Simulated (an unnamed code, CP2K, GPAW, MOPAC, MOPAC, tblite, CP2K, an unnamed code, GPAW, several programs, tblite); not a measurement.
# AuBr from cheap methods to r2SCAN

Aim: run AuBr through methods of unlike cost and see what each gets.

Program: MOPAC, tblite, CP2K, the unnamed code, GPAW (versions at each run). Level of theory: no spin polarisation, static lattice; gaps from single points on the cell relaxed beforehand with r²SCAN+rVV10. These are calculated values, not measurements.

## Step 1: The starting structure

The structure is tetragonal, space group I4_1/amd (No. 141). The conventional cell has a = 6.946 Å, b = 6.946 Å, c = 9.147 Å, α = 90.00°, β = 90.00°, γ = 90.00°. Au (site symmetry 2/m) is surrounded by 2 Br at 2.42 Å. Br (site symmetry 2mm) is surrounded by 2 Au at 2.42 Å.

As a file:

```cif
data_structure
_symmetry_space_group_name_H-M 'P 1'
_symmetry_Int_Tables_number 1
_cell_length_a 6.7113
_cell_length_b 6.7113
_cell_length_c 6.7113
_cell_angle_alpha 117.673
_cell_angle_beta 117.673
_cell_angle_gamma 94.080
_cell_volume 220.66
loop_
_atom_site_label
_atom_site_type_symbol
_atom_site_fract_x
_atom_site_fract_y
_atom_site_fract_z
_atom_site_occupancy
Au1 Au 0.87500 0.12500 0.75000 1
Au2 Au 0.87500 0.62500 0.75000 1
Au3 Au 0.37500 0.12500 0.25000 1
Au4 Au 0.87500 0.12500 0.25000 1
Br1 Br 0.30974 0.30974 0.00000 1
Br2 Br 0.05974 0.55974 0.50000 1
Br3 Br 0.44026 0.94026 0.50000 1
Br4 Br 0.69026 0.69026 0.00000 1
```

## Step 2: PM7 (semi-empirical, MOPAC 23.2.5)

The gap of PM6 and PM7 is a difference of Hartree-Fock-like orbital energies, with no screening; it often comes out too large, and it hangs on the parameters.

File run.mop:

```
PM7 1SCF GRADIENTS AUX(PRECISION=6) THREADS=1
crystal as a cluster of 2x2x1 conventional cells

Au 0.000000 1 5.209443 1 1.143406 1
Au 1.736481 1 3.472962 1 3.430218 1
Au 0.000000 1 1.736481 1 1.143406 1
Au 12.155367 1 3.472962 1 3.430218 1
Br 0.000000 1 0.000000 1 2.833263 1
Br 3.472962 1 0.000000 1 0.546450 1
Br 3.472962 1 0.000000 1 4.027174 1
Br 0.000000 1 0.000000 1 6.313986 1
Au 6.945924 1 5.209443 1 1.143406 1
Au 8.682405 1 3.472962 1 3.430218 1
Au 6.945924 1 1.736481 1 1.143406 1
Au 5.209443 1 3.472962 1 3.430218 1
Br 6.945924 1 0.000000 1 2.833263 1
Br 10.418886 1 0.000000 1 0.546450 1
Br 10.418886 1 0.000000 1 4.027174 1
Br 6.945924 1 0.000000 1 6.313986 1
Au 0.000000 1 12.155367 1 1.143406 1
Au 1.736481 1 10.418886 1 3.430218 1
Au 0.000000 1 8.682405 1 1.143406 1
Au 12.155367 1 10.418886 1 3.430218 1
Br 0.000000 1 6.945924 1 2.833263 1
Br 3.472962 1 6.945924 1 0.546450 1
Br 3.472962 1 6.945924 1 4.027174 1
Br 0.000000 1 6.945924 1 6.313986 1
Au 3.472962 1 8.682405 1 5.717031 1
Au 5.209443 1 6.945924 1 8.003843 1
Au 3.472962 1 5.209443 1 5.717031 1
Au 1.736481 1 6.945924 1 8.003843 1
Br 3.472962 1 3.472962 1 7.406887 1
Br 6.945924 1 3.472962 1 5.120075 1
Br 6.945924 1 3.472962 1 8.600798 1
Br 3.472962 1 3.472962 1 1.740362 1
Au 6.945924 1 12.155367 1 1.143406 1
Au 8.682405 1 10.418886 1 3.430218 1
Au 6.945924 1 8.682405 1 1.143406 1
Au 5.209443 1 10.418886 1 3.430218 1
Br 6.945924 1 6.945924 1 2.833263 1
Br 10.418886 1 6.945924 1 0.546450 1
Br 10.418886 1 6.945924 1 4.027174 1
Br 6.945924 1 6.945924 1 6.313986 1
Au 10.418886 1 8.682405 1 5.717031 1
Au 12.155367 1 6.945924 1 8.003843 1
Au 10.418886 1 5.209443 1 5.717031 1
Au 8.682405 1 6.945924 1 8.003843 1
Br 10.418886 1 3.472962 1 7.406887 1
Br 13.891848 1 3.472962 1 5.120075 1
Br 13.891848 1 3.472962 1 8.600798 1
Br 10.418886 1 3.472962 1 1.740362 1
Au 3.472962 1 1.736481 1 5.717031 1
Au 5.209443 1 13.891848 1 8.003843 1
Au 3.472962 1 12.155367 1 5.717031 1
Au 1.736481 1 13.891848 1 8.003843 1
Br 3.472962 1 10.418886 1 7.406887 1
Br 6.945924 1 10.418886 1 5.120075 1
Br 6.945924 1 10.418886 1 8.600798 1
Br 3.472962 1 10.418886 1 1.740362 1
Au 10.418886 1 1.736481 1 5.717031 1
Au 12.155367 1 13.891848 1 8.003843 1
Au 10.418886 1 12.155367 1 5.717031 1
Au 8.682405 1 13.891848 1 8.003843 1
Br 10.418886 1 10.418886 1 7.406887 1
Br 13.891848 1 10.418886 1 5.120075 1
Br 13.891848 1 10.418886 1 8.600798 1
Br 10.418886 1 10.418886 1 1.740362 1
Tv 13.891848 1 0.000000 1 0.000000 1
Tv 0.000000 1 13.891848 1 0.000000 1
Tv 0.000000 1 0.000000 1 9.147249 1
```

Command:

```sh
$ mopac run.mop
```

Output, cut to the lines that bear on the results:

```text
[...]
           Empirical Formula: Au32 Br32  =    64 atoms
[...]
     SCF FIELD WAS ACHIEVED
[...]
                                                       MOPAC v23.2.5 Linux
          FINAL HEAT OF FORMATION =        263.76822 KCAL/MOL =    1103.60622 KJ/MOL
          H.o.F. per unit cell    =          8.24276 KCAL, for 32 unit cells, unit cell = Au1 Br1
          GRADIENT NORM           =        417.59360          =       52.19920 PER ATOM
          IONIZATION POTENTIAL    =          7.328487 EV
          HOMO LUMO ENERGIES (EV) =         -7.328 -2.053
          NO. OF FILLED LEVELS    =        288
          MOLECULAR WEIGHT        =       8859.8560         POINT GROUP:  C1
          VOLUME OF UNIT CELL     =       1765.268 CUBIC ANGSTROMS
          DENSITY                 =          8.334 GRAMS/CC
                              A   =         13.892 ANGSTROMS
                              B   =         13.892 ANGSTROMS
                              C   =          9.147 ANGSTROMS
[...]
                             CARTESIAN COORDINATES
   1   Au        0.000000000     5.209443000     1.143406000
   2   Au        1.736481000     3.472962000     3.430218000
   3   Au        0.000000000     1.736481000     1.143406000
   4   Au       12.155367000     3.472962000     3.430218000
   5   Br        0.000000000     0.000000000     2.833263000
   6   Br        3.472962000     0.000000000     0.546450000
   7   Br        3.472962000     0.000000000     4.027174000
   8   Br        0.000000000     0.000000000     6.313986000
   9   Au        6.945924000     5.209443000     1.143406000
  10   Au        8.682405000     3.472962000     3.430218000
  11   Au        6.945924000     1.736481000     1.143406000
  12   Au        5.209443000     3.472962000     3.430218000
  13   Br        6.945924000     0.000000000     2.833263000
[...]
 * JOB ENDED NORMALLY *
[...]
```

Hardware: 1 thread of Arm Neoverse V2, shared host.

Gap 5.28 eV. The 64 atoms of the cluster fold only a few k-points onto the zone centre, so gap and energy may not be converged in the cluster's size.

Further single points at scaled volumes (the reference cell, shape and fractional coordinates held; logs not shown):

| volume (Å³/atom) | energy (meV/atom, from the lowest) |
| --- | --- |
| 24.27 | 377.1 |
| 25.93 | 188.3 |
| 27.58 | 75.0 |
| 29.24 | 17.1 |
| 30.89 | 0.0 |


## Step 3: PBE/DZVP (small basis, CP2K 2026.2)

A small atomic basis brings errors of its own in gap and pressure, and the grid adds noise to the pressure.

File run.inp:

```
&GLOBAL
 PROJECT run
 RUN_TYPE ENERGY_FORCE
 PRINT_LEVEL LOW
&END GLOBAL
&FORCE_EVAL
 METHOD QS
 STRESS_TENSOR ANALYTICAL
 &DFT
  BASIS_SET_FILE_NAME BASIS_MOLOPT
  POTENTIAL_FILE_NAME GTH_POTENTIALS
  &QS
   EXTRAPOLATION USE_GUESS
  &END QS
  &MGRID
   CUTOFF 350
   REL_CUTOFF 50
  &END MGRID
  &XC
   &XC_FUNCTIONAL PBE
   &END XC_FUNCTIONAL
  &END XC
  &KPOINTS
   SCHEME MONKHORST-PACK 5 5 5
   SYMMETRY F
   FULL_GRID F
  &END KPOINTS
  &SCF
   ADDED_MOS 14
   EPS_SCF 1e-6
   MAX_SCF 80
   &DIAGONALIZATION
   &END DIAGONALIZATION
   &MIXING
    METHOD BROYDEN_MIXING
    ALPHA 0.3
   &END MIXING
   &SMEAR
    METHOD FERMI_DIRAC
    ELECTRONIC_TEMPERATURE [K] 232
   &END SMEAR
   &PRINT
    &ITERATION_INFO
    &END ITERATION_INFO
   &END PRINT
  &END SCF
  &PRINT
   &BAND_STRUCTURE
    FILE_NAME bands.bs
    ADDED_MOS 6
    &KPOINT_SET
     UNITS B_VECTOR
     SPECIAL_POINT 0.00000000 0.00000000 0.00000000
     NPOINTS 0
    &END KPOINT_SET
    &KPOINT_SET
     UNITS B_VECTOR
     SPECIAL_POINT 0.00000000 0.00000000 0.50000000
     NPOINTS 0
    &END KPOINT_SET
    &KPOINT_SET
     UNITS B_VECTOR
     SPECIAL_POINT 0.25000000 0.25000000 0.25000000
     NPOINTS 0
    &END KPOINT_SET
    &KPOINT_SET
     UNITS B_VECTOR
     SPECIAL_POINT 0.00000000 0.50000000 0.00000000
     NPOINTS 0
    &END KPOINT_SET
    &KPOINT_SET
     UNITS B_VECTOR
     SPECIAL_POINT 0.50000000 0.50000000 -0.50000000
     NPOINTS 0
    &END KPOINT_SET
    &KPOINT_SET
     UNITS B_VECTOR
     SPECIAL_POINT 0.39415146 0.60584854 -0.39415146
     NPOINTS 0
    &END KPOINT_SET
    &KPOINT_SET
     UNITS B_VECTOR
     SPECIAL_POINT -0.39415146 0.39415146 0.39415146
     NPOINTS 0
    &END KPOINT_SET
    &KPOINT_SET
     UNITS B_VECTOR
     SPECIAL_POINT -0.28830292 0.28830292 0.50000000
     NPOINTS 0
    &END KPOINT_SET
    &KPOINT_SET
     UNITS B_VECTOR
     SPECIAL_POINT 0.50000000 0.50000000 -0.28830292
     NPOINTS 0
    &END KPOINT_SET
    &KPOINT_SET
     UNITS B_VECTOR
     SPECIAL_POINT 0.25000000 0.00000000 0.00000000
     NPOINTS 0
    &END KPOINT_SET
    &KPOINT_SET
     UNITS B_VECTOR
     SPECIAL_POINT 0.00000000 0.25000000 0.00000000
     NPOINTS 0
    &END KPOINT_SET
    &KPOINT_SET
     UNITS B_VECTOR
     SPECIAL_POINT 0.00000000 0.00000000 0.25000000
     NPOINTS 0
    &END KPOINT_SET
    &KPOINT_SET
     UNITS B_VECTOR
     SPECIAL_POINT 0.25000000 0.25000000 0.00000000
     NPOINTS 0
    &END KPOINT_SET
    &KPOINT_SET
     UNITS B_VECTOR
     SPECIAL_POINT 0.25000000 0.00000000 0.25000000
     NPOINTS 0
    &END KPOINT_SET
    &KPOINT_SET
     UNITS B_VECTOR
     SPECIAL_POINT 0.00000000 0.25000000 0.25000000
     NPOINTS 0
    &END KPOINT_SET
   &END BAND_STRUCTURE
  &END PRINT
 &END DFT
 &SUBSYS
  &CELL
   A 6.71125686 0.00000000 0.00000000
   B -0.47753918 6.69424567 0.00000000
   C -3.11685884 -3.34712283 4.91150979
  &END CELL
  &COORD
   SCALED
   Au 0.87500000 0.12500000 0.75000000
   Au 0.87500000 0.62500000 0.75000000
   Au 0.37500000 0.12500000 0.25000000
   Au 0.87500000 0.12500000 0.25000000
   Br 0.30973932 0.30973932 -0.00000000
   Br 0.05973932 0.55973932 0.50000000
   Br 0.44026068 0.94026068 0.50000000
   Br 0.69026068 0.69026068 0.00000000
  &END COORD
  &KIND Au
   BASIS_SET DZVP-MOLOPT-SR-GTH
   POTENTIAL GTH-PBE
  &END KIND
  &KIND Br
   BASIS_SET DZVP-MOLOPT-SR-GTH
   POTENTIAL GTH-PBE
  &END KIND
 &END SUBSYS
 &PRINT
  &STRESS_TENSOR
  &END STRESS_TENSOR
  &FORCES
  &END FORCES
 &END PRINT
&END FORCE_EVAL
```

Command:

```sh
$ cp2k.psmp -i run.inp
```

Output:

```text
h05ogl

 CP2K| version string:                                       CP2K version 2026.2
 CP2K|            -lib tblite libvori libbqb
 CP2K| Input file name                                                   run.inp

 GLOBAL| Force Environment number                                              1
 GLOBAL| Cholesky decomposition library                                ScaLAPACK
 GLOBAL| Direct generalized diagonalization requested                          F
 GLOBAL| Matrix multiplication library                                 ScaLAPACK

 GENERATE|  Preliminary Number of Bonds generated:                             0
 GENERATE|  Achieved consistency in connectivity generation.

 *******************************************************************************
 *******************************************************************************
 **                                                                           **
 **     #####                         ##              ##                      **
 **    ##   ##            ##          ##              ##                      **
 **   ##     ##                       ##            ######                    **
 **   ##     ##  ##   ##  ##   #####  ##  ##   ####   ##    #####    #####    **
 **   ##     ##  ##   ##  ##  ##      ## ##   ##      ##   ##   ##  ##   ##   **
 **   ##  ## ##  ##   ##  ##  ##      ####     ###    ##   ######   ######    **
 **    ##  ###   ##   ##  ##  ##      ## ##      ##   ##   ##       ##        **
 **     #######   #####   ##   #####  ##  ##  ####    ##    #####   ##        **
 **           ##                                                    ##        **
 **                                                                           **
 **                                                ... make the atoms dance   **
 **                                                                           **
 **                      J. Chem. Phys. 152, 194103 (2020)                    **
 **                                                                           **
 *******************************************************************************

 TOTAL NUMBERS AND MAXIMUM NUMBERS

  Total number of            - Atomic kinds:                                   2
                             - Atoms:                                          8
                             - Shell sets:                                     8
                             - Shells:                                        48
                             - Primitive Cartesian functions:                 36
                             - Cartesian basis functions:                    176
                             - Spherical basis functions:                    152

  Maximum angular momentum of- Orbital basis functions:                        3
                             - Local part of the GTH pseudopotential:          0
                             - Non-local part of the GTH pseudopotential:      4

[... 49 lines left out ...]
  *** SCF run converged in    12 steps ***
[... 8 lines left out ...]
  Core Hamiltonian energy:                                     99.04985193256525
  Hartree energy:                                              87.72602102424895
  Exchange-correlation energy:                                -31.44961357131965
  Electronic entropic energy:                                  -0.00000000000004
  Fermi energy:                                                 0.16948321056655
[... 1 line left out ...]
  Total energy:                                              -186.66825316610357
  Total energy (extrapolated to T->0):                       -186.66825316610354
[... 50 lines left out ...]
 KPOINTS| Special point     1 not specifi     0.000000     0.000000     0.250000
 KPOINTS| Time for k-point line                                            0.014
 KPOINTS| Number of k-points in set   13                                       1
 KPOINTS| In units of b-vector [2pi/Bohr]
 KPOINTS| Special point     1 not specifi     0.250000     0.250000     0.000000
 KPOINTS| Time for k-point line                                            0.014
 KPOINTS| Number of k-points in set   14                                       1
 KPOINTS| In units of b-vector [2pi/Bohr]
 KPOINTS| Special point     1 not specifi     0.250000     0.000000     0.250000
 KPOINTS| Time for k-point line                                            0.014
 KPOINTS| Number of k-points in set   15                                       1
 KPOINTS| In units of b-vector [2pi/Bohr]
 KPOINTS| Special point     1 not specifi     0.000000     0.250000     0.250000
 KPOINTS| Time for k-point line                                            0.014

 ENERGY| Total FORCE_EVAL ( QS ) energy [hartree]           -186.668233256331121

 FORCES| Atomic forces [hartree/bohr]
 FORCES|   Atom     x               y               z               |f|
 FORCES|      1  3.86648510E-07 -2.72636247E-06  1.85784014E-06   3.32176449E-06
 FORCES|      2  4.40821976E-07  2.72686055E-06  2.39211932E-06   3.65408365E-06
 FORCES|      3 -2.68600914E-06 -6.37673343E-07 -2.39437642E-06   3.65435505E-06
[... 5 lines of this table left out ...]
 FORCES| Sum     8.88553617E-07 -8.27424891E-07  2.18508593E-12
 FORCES| Total atomic force                                       1.21414969E-06

 STRESS| Analytical stress tensor [bar]
 STRESS|                        x                   y                   z
 STRESS|      x        5.55272122939E+04   7.63963617741E+03   6.61909710532E-01
 STRESS|      y        7.63963617741E+03   5.66170028459E+04   7.01379752365E-01
 STRESS|      z        6.61909710532E-01   7.01379752365E-01   4.84143094981E+04
 STRESS| 1/3 Trace                                             5.35195082126E+04
 STRESS| Determinant                                           1.49378493075E+14

 STRESS| Eigenvectors and eigenvalues of the analytical stress tensor [bar]
 STRESS|                        1                   2                   3
 STRESS| Eigenvalues   4.84130637463E+04   4.84143094705E+04   6.37311514211E+04
 STRESS|      x           0.731818359553      0.003729304117      0.681489531037
 STRESS|      y          -0.681480241597     -0.003558818518      0.731827858942
 STRESS|      z          -0.005154506211      0.999986713463      0.000062961659
```

Run time: 27 s. Hardware: 2 threads of Arm Neoverse V2, shared host; peak memory 0.53 GiB.

Gap 1.77 eV; pressure 5.4 GPa.

Further single points at scaled volumes (the reference cell, shape and fractional coordinates held; logs not shown):

```csv
volume (Å³/atom),"energy (meV/atom, from the lowest)"
24.27,261.4
25.93,122.2
27.58,43.2
29.24,6.7
30.89,0.0
```

A third-order Birch-Murnaghan fit gives V₀ = 30.50 Å³ an atom and B₀ = 41 GPa, with shape and fractional coordinates held.

[end of part 1 of 3]
